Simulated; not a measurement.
# ZrS₂: a line through an energy map, part 2 of 2

How does the energy of ZrS2 (P-3m1, No. 164; 12 atoms in the cell) vary with slide along a1, at slide along a2 = 0.875?

DFT PBE+D3(BJ), scalar-relativistic, plane waves, PAW. Earlier steps stand in the parts before.

## 6. Grid point (3/8, 7/8) of the map's two axes

The input, input.yaml:

```yaml
crystal:
  lattice:
    - [1.8177468622, -3.1484299206, 0.0]
    - [0.0, 0.0, -5.7220639572]
    - [11.5881362465, 5.1161986211, -5.0068059626]
  atoms:
    - { symbol: Zr, position: [0.453125, -0.109375, 0.125] }
    - { symbol: Zr, position: [-0.140625, -0.328125, 0.375] }
    - { symbol: Zr, position: [0.265625, -0.546875, 0.625] }
    - { symbol: Zr, position: [-0.328125, -0.765625, 0.875] }
    - { symbol: S, position: [0.140625, -0.0937603117, 0.9583333333] }
    - { symbol: S, position: [-0.078125, 0.5624896883, 0.2083333333] }
    - { symbol: S, position: [0.328125, 0.3437396883, 0.4583333333] }
    - { symbol: S, position: [-0.265625, 0.1249896883, 0.7083333333] }
    - { symbol: S, position: [0.984375, 0.2187603117, 0.0416666667] }
    - { symbol: S, position: [0.390625, 1.03117e-05, 0.2916666667] }
    - { symbol: S, position: [-0.203125, -0.2187396883, 0.5416666667] }
    - { symbol: S, position: [0.203125, -0.4374896883, 0.7916666667] }
basis:
  ecutwfc: 420
kpoints:
  mp_grid: { grid: [7, 5, 2] }
hamiltonian:
  xc: pbe
  dispersion: d3bj
scf:
  occupations: { method: gaussian, width: 0.05 }
output:
  forces: true
  stress: true
  eigenvalues: true
```

Run with:

```bash
dft run input.yaml --threads 2 --pin off --max-ram 4096MiB --backend cpu --events-out ev --progress --plain --runs-dir out
```

Output (excerpt; [...] marks lines left out):

```text
Warning: RAYON_NUM_THREADS=2 ignored (pool sized by the plan → 2); use --threads N
[...]
Pseudopotentials: kind: paw
Pseudopotential: Zr, paw, valence charge 12, recommended cutoff 420 eV (normal), Zr.paw
Pseudopotential: S, paw, valence charge 6, recommended cutoff 420 eV (normal), S.paw
Functional definition: PBE
[...]
Crystal: 12 atoms, lattice volume = 261.981 Å³
Basis set: ecut = 420 eV, 5123 PW (Γ), exchange–correlation on 50×80×192 points (8 copies of the dense FFT grid, shifted against one another)
Bands: 60, of which v1, the nominal top of the filled ones, is band 48 counted from 1 (47 counted from 0)
Symmetry: 2 space group operations
Space group: P-1 (ITA 2), of the structure as read, at distance tolerance 6.4e-5 Å
k-points: 36 of 70
[...]
SCF iter   1: F=—  HF=-23972.627562 eV  |F-HF|=—  |Δ(HF+E_count)|=         —  Δρ=4.57e-3  dr2=3.65e-1  ethr=1.77e-3  ⟨swp⟩=6.2  Hψ=8559  notcnv=0  defer=12
[...]
SCF converged after 9 iterations
Free energy (F): -23972.584919 eV
[...]
E sigma→0 (E₀):  -23972.582464 eV
Entropy (-TS):   -0.004909 eV (-0.409 meV/atom)
Fermi energy:    8.573908 eV
[...]
--- Forces (eV/Å), atoms counted from 1 ---
  atom   1  Zr     0.61424220     0.03203673     0.79544116
  atom   2  Zr     0.07906792    -0.05419168     0.12419806
  atom   3  Zr    -0.07906792     0.05419168    -0.12419806
  atom   4  Zr    -0.61424220    -0.03203673    -0.79544116
  atom   5  S      0.06655731    -1.10473602     2.41462786
  atom   6  S      0.20506007     0.18129427     0.11230714
  atom   7  S      0.01690142     0.01088882     0.01423476
  atom   8  S      0.35283814     0.04587689     0.09222619
[...]
--- Stress (GPa, compression-positive) ---
       -0.416618       1.074207       1.362477
        1.074207      -0.408427      -0.930271
        1.362477      -0.930271       3.232674
  P = ⅓ Tr σ = 0.8025 GPa (8.025 kbar)
--- Band table (eV; the first three rows and the last of 36) ---
[...]
```

Run time: 18 s. Hardware: 2 threads of Arm Neoverse V2, shared host; peak memory 0.83 GiB.

That is 100 meV/Å² from the zero.

## 7. Grid point (4/8, 7/8) of the map's two axes

The input, input.yaml:

```yaml
crystal:
  lattice:
    - [1.8177468622, -3.1484299206, 0.0]
    - [0.0, 0.0, -5.7220639572]
    - [11.8153546043, 4.722644881, -5.0068059626]
  atoms:
    - { symbol: Zr, position: [0.4375, -0.109375, 0.125] }
    - { symbol: Zr, position: [-0.1875, -0.328125, 0.375] }
    - { symbol: Zr, position: [0.1875, -0.546875, 0.625] }
    - { symbol: Zr, position: [-0.4375, -0.765625, 0.875] }
    - { symbol: S, position: [0.0208333334, -0.0937603117, 0.9583333333] }
    - { symbol: S, position: [-0.1041666666, 0.5624896883, 0.2083333333] }
    - { symbol: S, position: [0.2708333334, 0.3437396883, 0.4583333333] }
    - { symbol: S, position: [-0.3541666666, 0.1249896883, 0.7083333333] }
    - { symbol: S, position: [0.9791666666, 0.2187603117, 0.0416666667] }
    - { symbol: S, position: [0.3541666667, 1.03117e-05, 0.2916666667] }
    - { symbol: S, position: [-0.2708333333, -0.2187396883, 0.5416666667] }
    - { symbol: S, position: [0.1041666667, -0.4374896883, 0.7916666667] }
basis:
  ecutwfc: 420
kpoints:
  mp_grid: { grid: [7, 5, 2] }
hamiltonian:
  xc: pbe
  dispersion: d3bj
scf:
  occupations: { method: gaussian, width: 0.05 }
output:
  forces: true
  stress: true
  eigenvalues: true
```

Run with:

```bash
dft run input.yaml --threads 2 --pin off --max-ram 4096MiB --backend cpu --events-out ev --progress --plain --runs-dir out
```

Output (excerpt; [...] marks lines left out):

```text
Warning: crystal.symmetry: narrowed to the stabiliser of the k-point mesh — unitary ops 4 → 2; excluded 2 operations that carry a point of the 7×5×2 mesh (shift [0, 0, 0]) off the mesh (the run samples exactly the mesh kpoints.mp_grid names, as under crystal.symmetry.detect: false, and [...]
Warning: RAYON_NUM_THREADS=2 ignored (pool sized by the plan → 2); use --threads N
[...]
Pseudopotentials: kind: paw
Pseudopotential: Zr, paw, valence charge 12, recommended cutoff 420 eV (normal), Zr.paw
Pseudopotential: S, paw, valence charge 6, recommended cutoff 420 eV (normal), S.paw
Functional definition: PBE
[...]
Crystal: 12 atoms, lattice volume = 261.981 Å³
Basis set: ecut = 420 eV, 5125 PW (Γ), exchange–correlation on 50×80×192 points (8 copies of the dense FFT grid, shifted against one another)
Bands: 60, of which v1, the nominal top of the filled ones, is band 48 counted from 1 (47 counted from 0)
Symmetry: 2 space group operations
k-points: 36 of 70
[...]
SCF iter   1: F=—  HF=-23972.390597 eV  |F-HF|=—  |Δ(HF+E_count)|=         —  Δρ=4.01e-3  dr2=3.08e-1  ethr=1.77e-3  ⟨swp⟩=6.1  Hψ=8497  notcnv=0  defer=20
[...]
SCF iter   8: F=-23972.356216 eV  HF=-23972.356216 eV  |F-HF|=5.72e-9  |Δ(HF+E_count)|=   2.88e-7  Δρ=4.76e-6  dr2=9.52e-8  ethr=1.04e-10  ⟨swp⟩=11.4  Hψ=10288  notcnv=0
[...]
SCF converged after 8 iterations
Free energy (F): -23972.356216 eV
[...]
E sigma→0 (E₀):  -23972.351922 eV
Entropy (-TS):   -0.008587 eV (-0.716 meV/atom)
Fermi energy:    8.660640 eV
[...]
--- Forces (eV/Å), atoms counted from 1 ---
  atom   1  Zr     0.29277609     0.16785637     1.00578340
  atom   2  Zr     0.07503452     0.04459247     0.17118465
  atom   3  Zr    -0.07503452    -0.04459247    -0.17118465
  atom   4  Zr    -0.29277609    -0.16785637    -1.00578340
  atom   5  S      0.05636513     0.03518688     2.47608721
  atom   6  S      0.18931034     0.10913980     0.18217070
  atom   7  S      0.00988350     0.00867841     0.02432865
  atom   8  S      0.37366096     0.21768035     0.11151709
[...]
--- Stress (GPa, compression-positive) ---
       -1.300175       0.707615       1.270354
        0.707615      -2.125651       0.745517
        1.270354       0.745517       3.384229
  P = ⅓ Tr σ = -0.0139 GPa (-0.139 kbar)
--- Band table (eV; the first three rows and the last of 36) ---
[...]
```

Wall time 17 s (2 threads of Arm Neoverse V2, shared host); peak memory 0.83 GiB.

That is 111 meV/Å² from the zero.

## 8. Variant: ecutrho_ratio 8, chi_scale 0.0

input.yaml: that of step 7 with these lines changed.

```diff
@@ -20,2 +20,3 @@
   ecutwfc: 420
+  ecutrho_ratio: 8
 kpoints:
@@ -27,5 +28,6 @@
   occupations: { method: gaussian, width: 0.05 }
+  initial_density: { chi_scale: 0.0 }
 output:
   forces: true
+  eigenvalues: true
   stress: true
-  eigenvalues: true
```

Run with:

```bash
dft run input.yaml --threads 2 --pin off --max-ram 4096MiB --backend cpu --events-out ev --progress --plain --runs-dir out
```

Output (excerpt; [...] marks lines left out):

```text
Warning: crystal.symmetry: narrowed to the stabiliser of the k-point mesh — unitary ops 4 → 2; excluded 2 operations that carry a point of the 7×5×2 mesh (shift [0, 0, 0]) off the mesh (the run samples exactly the mesh kpoints.mp_grid names, as under crystal.symmetry.detect: false, and [...]
Warning: RAYON_NUM_THREADS=2 ignored (pool sized by the plan → 2); use --threads N
[...]
Pseudopotentials: kind: paw
Pseudopotential: Zr, paw, valence charge 12, recommended cutoff 420 eV (normal), Zr.paw
Pseudopotential: S, paw, valence charge 6, recommended cutoff 420 eV (normal), S.paw
Functional definition: PBE
[...]
Crystal: 12 atoms, lattice volume = 261.981 Å³
Basis set: ecut = 420 eV, 5125 PW (Γ), exchange–correlation on 72×120×270 points (8 copies of the dense FFT grid, shifted against one another)
Bands: 60, of which v1, the nominal top of the filled ones, is band 48 counted from 1 (47 counted from 0)
Symmetry: 2 space group operations
k-points: 36 of 70
[...]
SCF iter   1: F=—  HF=-23975.163410 eV  |F-HF|=—  |Δ(HF+E_count)|=         —  Δρ=4.86e-2  dr2=1.02e1  ethr=3.10e-3  ⟨swp⟩=6.7  Hψ=8529  notcnv=0  defer=2
[...]
SCF iter  11: F=-23972.356241 eV  HF=-23972.356241 eV  |F-HF|=1.36e-8  |Δ(HF+E_count)|=   2.27e-7  Δρ=2.03e-6  dr2=4.22e-8  ethr=1.04e-10  ⟨swp⟩=12.4  Hψ=9769  notcnv=0
[...]
SCF converged after 11 iterations
Free energy (F): -23972.356241 eV
[...]
E sigma→0 (E₀):  -23972.351948 eV
Entropy (-TS):   -0.008587 eV (-0.716 meV/atom)
Fermi energy:    8.660690 eV
[...]
--- Forces (eV/Å), atoms counted from 1 ---
  atom   1  Zr     0.29271188     0.16781913     1.00593072
  atom   2  Zr     0.07514846     0.04466033     0.17104342
  atom   3  Zr    -0.07514846    -0.04466033    -0.17104342
  atom   4  Zr    -0.29271188    -0.16781913    -1.00593072
  atom   5  S      0.05638633     0.03520000     2.47608934
  atom   6  S      0.18928459     0.10912351     0.18218276
  atom   7  S      0.00993831     0.00870960     0.02433157
  atom   8  S      0.37358278     0.21763679     0.11149290
[...]
--- Stress (GPa, compression-positive) ---
       -1.300076       0.707659       1.270341
        0.707659      -2.125603       0.745511
        1.270341       0.745511       3.384134
  P = ⅓ Tr σ = -0.0138 GPa (-0.138 kbar)
--- Band table (eV; the first three rows and the last of 36) ---
[...]
```

Wall time 22 s (2 threads of Arm Neoverse V2, shared host); peak memory 0.98 GiB.

| run | ending | energy change | pressure (GPa) | gap (eV) | force (eV/Å) | cycles | time |
| --- | --- | --- | --- | --- | --- | --- | --- |
| step 7 | converged | 0 | 0.0 | 0.00 | 2.48 | 8 | 17 s |
| variant | converged | 0.0 meV/atom | 0.0 | 0.00 | 2.48 | 11 | 22 s |

Changing the numerical grids and start leaves the energy as it was (0.0 meV/atom).

## 9. What came out

This closing draws on all 2 parts.

```
slide along a1  step  energy (meV/Å²)  slope (meV/Å² per unit fraction)  pressure (GPa)  band gap on the k-mesh (eV)  largest force on an atom (eV/Å)
         0.000     3               70                                 0            4.90                         0.81                             4.92
         0.125     4               68                                −3            4.22                         0.73                             4.11
         0.250     5               79                               182            2.64                         0.05                             3.24
         0.375     6              100                               146            0.80                         0.00                             2.66
         0.500     7              111                                −1           −0.01                         0.00                             2.48
         0.625     –              100                              −146            0.80                         0.00                             2.66
         0.750     –               79                              −182            2.64                         0.05                             3.24
         0.875     –               68                                 3            4.22                         0.73                             4.11
```

Energies count from the perfect crystal. Rows without a step come from runs not printed here or follow by symmetry. Slopes come from the forces (and the stress, where the cell changes), not from differences of energies.

| run | outcome |
| --- | --- |
| step 8, run with ecutrho_ratio 8, chi_scale 0.0 (against step 7) | 0.0 meV/atom |

**Reading.** The lowest point of the line is at 0.125, 68 meV/Å² from the zero. The line crosses 2 dips, all of one depth. The highest point computed, at 0.500, lies 43 meV/Å² above the lowest. The gap on the mesh reads zero on part of the line; semilocal functionals close small gaps early. This is one cut through a surface in two coordinates; the map's lowest point lies off it. The gap on the mesh closes on part of the grid.
